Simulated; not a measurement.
# Cl₂HInSe: single points with varied inputs

Aim: run Cl₂HInSe under a spread of inputs, and see what each costs and gives.

Program: an electronic-structure code, Gaussian basis. Level of theory: the settings change from run to run. These are calculated values, not measurements.

### 1 The molecule

An earlier PBE0-D4 in a triple-zeta def2 set relaxation fixed the geometry. In takes a core potential in def2 sets; no spin-orbit term is included.

5 atoms, charge 0, spin multiplicity 1.

Atoms are counted from 1 here; the program's logs count them from 0.

Bond lengths: Cl1–In2 2.310 Å, In2–Cl3 2.307 Å, In2–Se4 2.472 Å, Se4–H5 1.470 Å. Angles: Cl1–In2–Cl3 116.4°, Cl1–In2–Se4 121.8°, Cl3–In2–Se4 121.8°, In2–Se4–H5 90.1°.

### 2 revPBE/def2-TZVPD

This run has atoms shaken by 0.08 Å, D3(BJ) with three-body dispersion.

File in.yaml:

```yaml
crystal:
  periodic: [false, false, false]
  atoms:
    - {symbol: Cl, position_ang: [-0.899749, -0.926258, 2.108532]}
    - {symbol: In, position_ang: [0.417348, -0.440415, 0.162407]}
    - {symbol: Cl, position_ang: [2.056471, -1.977484, -0.256718]}
    - {symbol: Se, position_ang: [-0.209609, 1.421350, -1.319536]}
    - {symbol: H, position_ang: [-1.386623, 1.759337, -0.467637]}
basis:
  gaussian: {orbitals: def2-TZVPD}
hamiltonian: {xc: {name: revPBE}, dispersion: d3bjatm}
output: {forces: true}
```

Run with:

```
$ dft run in.yaml --threads 4 --pin off --events-out ev --progress --plain --max-ram 10444MiB
```

The program printed:

```text
Functional definition: revPBE
  name "revPBE"
  cite "Zhang & Yang, Phys. Rev. Lett. 80, 890 (1998) doi:10.1103/PhysRevLett.80.890"
  cite "Perdew, Burke & Ernzerhof, Phys. Rev. Lett. 77, 3865 (1996) doi:10.1103/PhysRevLett.77.3865"
  parameter kappa = 1.245
  parameter beta = 0.06672455060314922
  exchange = pbe_x(kappa = kappa, mu = beta*pi^2/3)
  correlation = pbe_c(beta = beta)
1465 factors; their error is unknown
mean field evaluation 1: about -95578.9811 eV, gradient 3.0e1 eV
mean field evaluation 2: about -95574.5663 eV, gradient 5.3e1 eV
mean field evaluation 4: about -95581.2359 eV, gradient 2.6e0 eV
mean field evaluation 8: about -95581.2298 eV, gradient 9.4e-2 eV
mean field evaluation 16: about -95581.2298 eV, gradient 2.0e-5 eV
mean field -95581.22984822 eV, -3512.5454096375 hartree, gradient 2.0e-5 eV, S^2 0.000000; 0 other end points of the search recorded, 0 dependent functions left out
the calculation of the forces begins
reference -95581.22993693 eV, -3512.5454128976 hartree; 45, 45 occupied and 169, 169 virtual orbitals, 1465 factors
Total energy: -95581.54365325 eV, -3512.5569417597 hartree
Atom 0 at    -0.899749    -0.926258     2.108532 Å, force     0.290623     0.142266    -0.394185 eV/Å
Atom 1 at     0.417348    -0.440415     0.162407 Å, force    -0.800669    -0.100284     0.835610 eV/Å
Atom 2 at     2.056471    -1.977484    -0.256718 Å, force     0.558283    -0.427912    -0.135248 eV/Å
Atom 3 at    -0.209609     1.421350    -1.319536 Å, force    -0.198635     0.464475    -0.270701 eV/Å
Atom 4 at    -1.386623     1.759337    -0.467637 Å, force     0.150398    -0.078546    -0.035476 eV/Å
Dipole moment:    -0.050116     0.400641    -0.292716 e Å
```

It took 3 s on 4 threads of Arm Neoverse V1, shared host.

Largest force 1.162 eV/Å, dipole 2.40 D.

### 3 PBE/def2-SVP

Set apart from the defaults: D3(BJ) dispersion.

File in.yaml:

```yaml
crystal:
  periodic: [false, false, false]
  atoms:
    - {symbol: Cl, position_ang: [-0.830579, -0.890753, 2.058247]}
    - {symbol: In, position_ang: [0.338859, -0.482047, 0.108115]}
    - {symbol: Cl, position_ang: [2.051371, -1.946024, -0.388338]}
    - {symbol: Se, position_ang: [-0.217517, 1.420878, -1.369150]}
    - {symbol: H, position_ang: [-1.292235, 1.824247, -0.450273]}
basis:
  gaussian: {orbitals: def2-SVP}
hamiltonian: {xc: {name: PBE}, dispersion: d3bj}
output: {forces: true}
```

Same command.

The program printed:

```text
Functional definition: PBE
  name "PBE"
  cite "Perdew, Burke & Ernzerhof, Phys. Rev. Lett. 77, 3865 (1996) doi:10.1103/PhysRevLett.77.3865"
  parent pbe
  parameter kappa = 0.804
  parameter beta = 0.06672455060314922
  exchange = pbe_x(kappa = kappa, mu = beta*pi^2/3)
  correlation = pbe_c(beta = beta)
1110 factors; their error is unknown
mean field evaluation 1: about -95551.3697 eV, gradient 2.4e1 eV
mean field evaluation 2: about -95548.0774 eV, gradient 4.1e1 eV
mean field evaluation 4: about -95552.9898 eV, gradient 8.4e-1 eV
mean field evaluation 8: about -95552.9890 eV, gradient 2.6e-2 eV
mean field evaluation 16: about -95552.8666 eV, gradient 2.9e-5 eV
mean field -95552.86656615 eV, -3511.5030782467 hartree, gradient 2.9e-5 eV, S^2 0.000000; 0 other end points of the search recorded, 0 dependent functions left out
the calculation of the forces begins
reference -95552.86660833 eV, -3511.5030797968 hartree; 45, 45 occupied and 54, 54 virtual orbitals, 1110 factors
Total energy: -95553.01647775 eV, -3511.5085873963 hartree
Atom 0 at    -0.830579    -0.890753     2.058247 Å, force    -0.357961    -0.120013     0.593265 eV/Å
Atom 1 at     0.338859    -0.482047     0.108115 Å, force    -0.067774     0.215018    -0.161939 eV/Å
Atom 2 at     2.051371    -1.946024    -0.388338 Å, force     0.522908    -0.444269    -0.154840 eV/Å
Atom 3 at    -0.217517     1.420878    -1.369150 Å, force     0.158912     0.263059    -0.503810 eV/Å
Atom 4 at    -1.292235     1.824247    -0.450273 Å, force    -0.256085     0.086205     0.227324 eV/Å
Dipole moment:    -0.178814     0.338656    -0.158692 e Å
```

It took 1 s on 4 threads of Arm Neoverse V1, shared host.

Largest force 0.703 eV/Å, dipole 1.99 D.

### 4 B2PLYP/def2-TZVPP

This run has coordinates scaled by 1.12.

File in.yaml:

```yaml
crystal:
  periodic: [false, false, false]
  atoms:
    - {symbol: Cl, position_ang: [-0.930248, -0.997644, 2.305236]}
    - {symbol: In, position_ang: [0.379522, -0.539893, 0.121089]}
    - {symbol: Cl, position_ang: [2.297535, -2.179547, -0.434938]}
    - {symbol: Se, position_ang: [-0.243619, 1.591383, -1.533448]}
    - {symbol: H, position_ang: [-1.447303, 2.043157, -0.504306]}
basis:
  gaussian: {orbitals: def2-TZVPP}
hamiltonian: {xc: {name: B2PLYP}}
```

Same command.

The program printed:

```text
Functional definition: B2PLYP
  name "B2PLYP"
  cite "Grimme, J. Chem. Phys. 124, 034108 (2006) doi:10.1063/1.2148954"
  cite "Becke, Phys. Rev. A 38, 3098 (1988) doi:10.1103/PhysRevA.38.3098"
  cite "Lee, Yang & Parr, Phys. Rev. B 37, 785 (1988) doi:10.1103/PhysRevB.37.785"
  parameter a = 0.53
  parameter c = 0.27
  exchange = (1 - a)*b88_x + a*exact_x
  correlation = (1 - c)*lyp_c + c*(mp2_os + mp2_ss)
1375 factors; integrals over basis functions are off by at most 8.4e-4 eV
mean field evaluation 1: about -95555.2742 eV, gradient 2.5e1 eV
mean field evaluation 2: about -95555.3075 eV, gradient 2.5e1 eV
mean field evaluation 4: about -95557.2832 eV, gradient 1.8e0 eV
mean field evaluation 8: about -95557.2961 eV, gradient 2.7e-1 eV
mean field evaluation 16: about -95557.2963 eV, gradient 1.4e-4 eV
mean field -95557.29627927 eV, -3511.6658672015 hartree, gradient 5.9e-6 eV, S^2 0.000000; 0 other end points of the search recorded, 0 dependent functions left out
23 core orbitals not correlated: weight in the atoms' cores, before any rotation towards them, 1.000 or more for the frozen orbitals, at most 0.000 for the correlated occupied ones
reference -95557.29646190 eV, -3511.6658739128 hartree; 22, 22 occupied and 151, 151 virtual orbitals, 1375 factors
second order -30.32425961 eV of doubles, -0.00000000 eV of singles
Total energy: -95565.48401199 eV, -3511.9667608290 hartree
```

Wall time 5 s (4 threads of Arm Neoverse V1, shared host); peak memory 0.5 GiB.

### 5 B97M-V/STO-3G

Options: atoms shaken by 0.08 Å.

File in.yaml:

```yaml
crystal:
  periodic: [false, false, false]
  atoms:
    - {symbol: Cl, position_ang: [-0.731136, -0.893136, 2.043434]}
    - {symbol: In, position_ang: [0.180783, -0.435934, 0.005848]}
    - {symbol: Cl, position_ang: [1.935482, -1.981425, -0.322258]}
    - {symbol: Se, position_ang: [-0.260473, 1.282584, -1.370232]}
    - {symbol: H, position_ang: [-1.202313, 1.909341, -0.472799]}
basis:
  gaussian: {orbitals: STO-3G}
hamiltonian: {xc: {name: B97M-V}}
```

Launched as before.

The program printed:

```text
Functional definition: B97M-V
  name "B97M-V"
  cite "Mardirossian & Head-Gordon, J. Chem. Phys. 142, 074111 (2015) doi:10.1063/1.4907719"
  cite "Becke, J. Chem. Phys. 107, 8554 (1997) doi:10.1063/1.475007"
  cite "Vydrov & Van Voorhis, J. Chem. Phys. 133, 244103 (2010) doi:10.1063/1.3521275"
  # Of w^i u^j: cxij and so on, Table III.
  parameter cx00 = 1.000
  parameter cx01 = 1.308
  parameter cx02 = 1.901
  parameter cx10 = 0.416
  parameter cx11 = 3.070
  parameter css00 = 1.000
  parameter css02 = -1.855
  parameter css10 = -5.668
  parameter css32 = -20.497
  parameter css42 = -20.364
  parameter cos00 = 1.000
  parameter cos01 = 1.573
  parameter cos03 = -6.298
  parameter cos10 = 2.535
  parameter cos32 = -6.427
  parameter b = 6.0
  parameter c = 0.01
  gx(w, u) = cx00 + cx01*u + cx02*u^2 + (cx10 + cx11*u)*w
  gss(w, u) = css00 + css02*u^2 + css10*w + (css32*w^3 + css42*w^4)*u^2
  gos(w, u) = cos00 + cos01*u + cos03*u^3 + cos10*w + cos32*w^3*u^2
  exchange = spin_sum(e_x_unif_s*gx(b97_w, b97_u_x))
  correlation = spin_sum(e_c_pw_mod_same_spin*gss(b97_w, b97_u_same))
      + integral(e_c_pw_mod_opposite_spin*gos(b97_w_opposite, b97_u_opposite)) + vv10(b, c)
756 factors; integrals over basis functions are off by at most 3.0e-5 eV
mean field evaluation 1: about -244091.7030 eV, gradient 3.0e1 eV
mean field evaluation 2: about -244090.3894 eV, gradient 3.3e1 eV
mean field evaluation 4: about -244096.0198 eV, gradient 6.8e-1 eV
mean field evaluation 8: about -244096.0170 eV, gradient 8.0e-3 eV
mean field -244096.01695678 eV, -8970.3631689390 hartree, gradient 2.1e-5 eV, S^2 0.000000; 0 other end points of the search recorded, 0 dependent functions left out
reference -244096.01698634 eV, -8970.3631700251 hartree; 59, 59 occupied and 5, 5 virtual orbitals, 756 factors
Total energy: -244096.01698634 eV, -8970.3631700251 hartree
```

It took 2.7 s on 4 threads of Arm Neoverse V1, shared host.

### 6 r2SCAN50/def2-SVP

This run has charge -1, multiplicity 2, D4 dispersion, relativity set to scalar.

File in.yaml:

```yaml
crystal:
  periodic: [false, false, false]
  atoms:
    - {symbol: Cl, position_ang: [-0.830579, -0.890753, 2.058247]}
    - {symbol: In, position_ang: [0.338859, -0.482047, 0.108115]}
    - {symbol: Cl, position_ang: [2.051371, -1.946024, -0.388338]}
    - {symbol: Se, position_ang: [-0.217517, 1.420878, -1.369150]}
    - {symbol: H, position_ang: [-1.292235, 1.824247, -0.450273]}
basis:
  gaussian: {orbitals: def2-SVP}
total_charge: -1
magnetization: {spin_polarized: true, initial_magnetization: 1}
hamiltonian: {xc: {name: r2SCAN50}, dispersion: d4, pseudopotentials: {relativity: scalar}}
output: {forces: true}
```

Launched as before.

The program printed:

```text
Functional definition: r2SCAN50
  name "r2SCAN50"
  cite "Bursch, Neugebauer, Ehlert & Grimme, J. Chem. Phys. 156, 134105 (2022) doi:10.1063/5.0086040"
  cite "Furness, Kaplan, Ning, Perdew & Sun, J. Phys. Chem. Lett. 11, 8208 (2020) doi:10.1021/acs.jpclett.0c02405"
  cite "Furness, Kaplan, Ning, Perdew & Sun, J. Phys. Chem. Lett. 11, 9248 (2020) doi:10.1021/acs.jpclett.0c03077"
  parent r2scan
  parameter a = 0.5
  parameter k0 = 0.174
  parameter k1 = 0.065
  parameter a1 = 4.9479
  exchange = (1 - a)*r2scan_x(k0 = k0, k1 = k1, a1 = a1) + a*exact_x
  correlation = r2scan_c
1015 factors; integrals over basis functions are off by at most 6.8e-4 eV
mean field evaluation 1: about -96235.7493 eV, gradient 8.2e0 eV
mean field evaluation 2: about -96235.9966 eV, gradient 6.5e0 eV
mean field evaluation 4: about -96236.2328 eV, gradient 7.8e-1 eV
mean field evaluation 8: about -96236.2880 eV, gradient 3.5e-2 eV
mean field evaluation 16: about -96236.2881 eV, gradient 2.0e-3 eV
mean field evaluation 32: about -96236.2881 eV, gradient 2.0e-6 eV
mean field -96236.28810078 eV, -3536.6183564047 hartree, gradient 2.0e-6 eV, S^2 0.756458; 2 other end points of the search recorded, 0 dependent functions left out
the calculation of the forces begins
reference -96236.28811007 eV, -3536.6183567462 hartree; 46, 45 occupied and 53, 54 virtual orbitals, 1015 factors
Total energy: -96236.34861708 eV, -3536.6205803376 hartree
Relativity: scalar
Atom 0 at    -0.830579    -0.890753     2.058247 Å, force    -1.393926    -0.495718     2.307201 eV/Å
Atom 1 at     0.338859    -0.482047     0.108115 Å, force    -0.057324     0.245653    -0.118753 eV/Å
Atom 2 at     2.051371    -1.946024    -0.388338 Å, force     2.003562    -1.714033    -0.608068 eV/Å
Atom 3 at    -0.217517     1.420878    -1.369150 Å, force    -0.863275     2.112348    -1.348875 eV/Å
Atom 4 at    -1.292235     1.824247    -0.450273 Å, force     0.310962    -0.148251    -0.231505 eV/Å
Dipole moment:    -0.155735     0.350545    -0.215330 e Å
```

Wall time 14 s (4 threads of Arm Neoverse V1, shared host); peak memory 0.48 GiB.

Largest force 2.741 eV/Å, ⟨S²⟩ 0.756.

### 7 LC-wPBE/def2-TZVP

This run has atoms shaken by 0.08 Å, a point charge of 2.00 e beside it.

File in.yaml:

```yaml
crystal:
  periodic: [false, false, false]
  atoms:
    - {symbol: Cl, position_ang: [-0.860359, -0.953716, 2.148265]}
    - {symbol: In, position_ang: [0.378401, -0.547990, 0.079824]}
    - {symbol: Cl, position_ang: [2.046823, -1.954093, -0.424952]}
    - {symbol: Se, position_ang: [-0.163417, 1.405434, -1.466728]}
    - {symbol: H, position_ang: [-1.235608, 1.776340, -0.427381]}
basis:
  gaussian: {orbitals: def2-TZVP, point_charges: [{charge: 2.00, position_ang: [5.733, -0.705, 0.867]}]}
hamiltonian: {xc: {name: LC-wPBE}}
```

The command is unchanged.

The program printed:

```text
Functional definition: LC-wPBE
  name "LC-wPBE"
  cite "Vydrov & Scuseria, J. Chem. Phys. 125, 234109 (2006) doi:10.1063/1.2409292"
  cite "Heyd & Scuseria, J. Chem. Phys. 120, 7274 (2004) doi:10.1063/1.1668634"
  cite "Ernzerhof & Perdew, J. Chem. Phys. 109, 3313 (1998) doi:10.1063/1.476928"
  cite "Perdew, Burke & Ernzerhof, Phys. Rev. Lett. 77, 3865 (1996) doi:10.1103/PhysRevLett.77.3865"
  parent pbe
  parameter omega = 0.4/bohr
  exchange = pbe_x_sr(omega) + exact_x_lr(omega)
  correlation = pbe_c
1331 factors; their error is unknown
352 factors; integrals over basis functions are off by at most 5.2e-5 eV
mean field evaluation 1: about -95573.1420 eV, gradient 2.6e1 eV
mean field evaluation 2: about -95574.1998 eV, gradient 2.2e1 eV
mean field evaluation 4: about -95575.0537 eV, gradient 8.2e-1 eV
mean field evaluation 8: about -95575.0292 eV, gradient 4.2e-2 eV
mean field evaluation 16: about -95575.0292 eV, gradient 2.0e-5 eV
mean field -95575.02920164 eV, -3512.3175400788 hartree, gradient 2.0e-5 eV, S^2 0.000000; 0 other end points of the search recorded, 0 dependent functions left out
reference -95575.02920165 eV, -3512.3175400791 hartree; 45, 45 occupied and 133, 133 virtual orbitals, 1331 factors
Total energy: -95575.02920165 eV, -3512.3175400791 hartree
```

Run time: 2.3 s. Hardware: 4 threads of Arm Neoverse V1, shared host.

### 8 revPBE0/STO-3G

Set apart from the defaults: multiplicity 3, restricted open-shell orbitals, D3(BJ) with three-body dispersion.

File in.yaml:

```yaml
crystal:
  periodic: [false, false, false]
  atoms:
    - {symbol: Cl, position_ang: [-0.830579, -0.890753, 2.058247]}
    - {symbol: In, position_ang: [0.338859, -0.482047, 0.108115]}
    - {symbol: Cl, position_ang: [2.051371, -1.946024, -0.388338]}
    - {symbol: Se, position_ang: [-0.217517, 1.420878, -1.369150]}
    - {symbol: H, position_ang: [-1.292235, 1.824247, -0.450273]}
basis:
  gaussian: {orbitals: STO-3G}
magnetization: {spin_polarized: false, initial_magnetization: 2}
hamiltonian: {xc: {name: revPBE0}, dispersion: d3bjatm}
```

Launched as before.

The program printed:

```text
Functional definition: revPBE0
  name "revPBE0"
  cite "Zhang & Yang, Phys. Rev. Lett. 80, 890 (1998) doi:10.1103/PhysRevLett.80.890"
  cite "Adamo & Barone, J. Chem. Phys. 110, 6158 (1999) doi:10.1063/1.478522"
  cite "Perdew, Burke & Ernzerhof, Phys. Rev. Lett. 77, 3865 (1996) doi:10.1103/PhysRevLett.77.3865"
  parameter a = 0.25
  parameter kappa = 1.245
  parameter beta = 0.06672455060314922
  exchange = (1 - a)*pbe_x(kappa = kappa, mu = beta*pi^2/3) + a*exact_x
  correlation = pbe_c(beta = beta)
754 factors; integrals over basis functions are off by at most 2.4e-5 eV
mean field evaluation 1: about -244089.8316 eV, gradient 3.3e1 eV
mean field evaluation 2: about -244089.8386 eV, gradient 3.3e1 eV
mean field evaluation 4: about -244097.7997 eV, gradient 1.4e1 eV
mean field evaluation 8: about -244099.3996 eV, gradient 4.5e0 eV
mean field evaluation 16: about -244099.6635 eV, gradient 1.4e0 eV
mean field evaluation 32: about -244099.7025 eV, gradient 2.7e-6 eV
mean field evaluation 64: about -244099.6045 eV, gradient 2.9e0 eV
mean field evaluation 96: about -244084.9036 eV, gradient 1.9e1 eV
mean field evaluation 128: about -244099.5682 eV, gradient 3.5e0 eV
mean field evaluation 160: about -244099.8516 eV, gradient 4.0e-1 eV
mean field -244099.87380328 eV, -8970.5049054336 hartree, gradient 3.1e-6 eV, S^2 2.000000; 21 other end points of the search recorded, 0 dependent functions left out
reference -244099.87382427 eV, -8970.5049062047 hartree; 60, 58 occupied and 4, 6 virtual orbitals, 754 factors
Total energy: -244100.17711917 eV, -8970.5160520869 hartree
```

Wall time 17 s (4 threads of Arm Neoverse V1, shared host).

### 9 All runs side by side

```
            level  charge  multiplicity              geometry  functions  energy (eV)   time
revPBE/def2-TZVPD       0             1                shaken        214   -95581.544    3 s
     PBE/def2-SVP       0             1               relaxed         99   -95553.016    1 s
B2PLYP/def2-TZVPP       0             1                scaled        196   -95565.484    5 s
    B97M-V/STO-3G       0             1                shaken         64  -244096.017  2.7 s
r2SCAN50/def2-SVP      -1             2               relaxed         99   -96236.349   14 s
LC-wPBE/def2-TZVP       0             1  shaken, point charge        178   -95575.029  2.3 s
   revPBE0/STO-3G       0             3               relaxed         64  -244100.177   17 s
```

### 10 What came out

| quantity | value |
| --- | --- |
| runs | 7 |
| quickest | PBE/def2-SVP, 1 s |
| slowest | revPBE0/STO-3G, 17 s |

What this shows: The runs differ in state or geometry as well as level, so their energies can't be set against each other. Run time spans a factor of 17, from PBE/def2-SVP to revPBE0/STO-3G. The jobs differ in tasks and options as well as level. At the PBE0-D4/def2-TZVP geometry and in the same state, runs without warnings or point charges leave forces up to 0.70 eV/Å (PBE/def2-SVP), against 1.2 eV/Å where the atoms were moved.
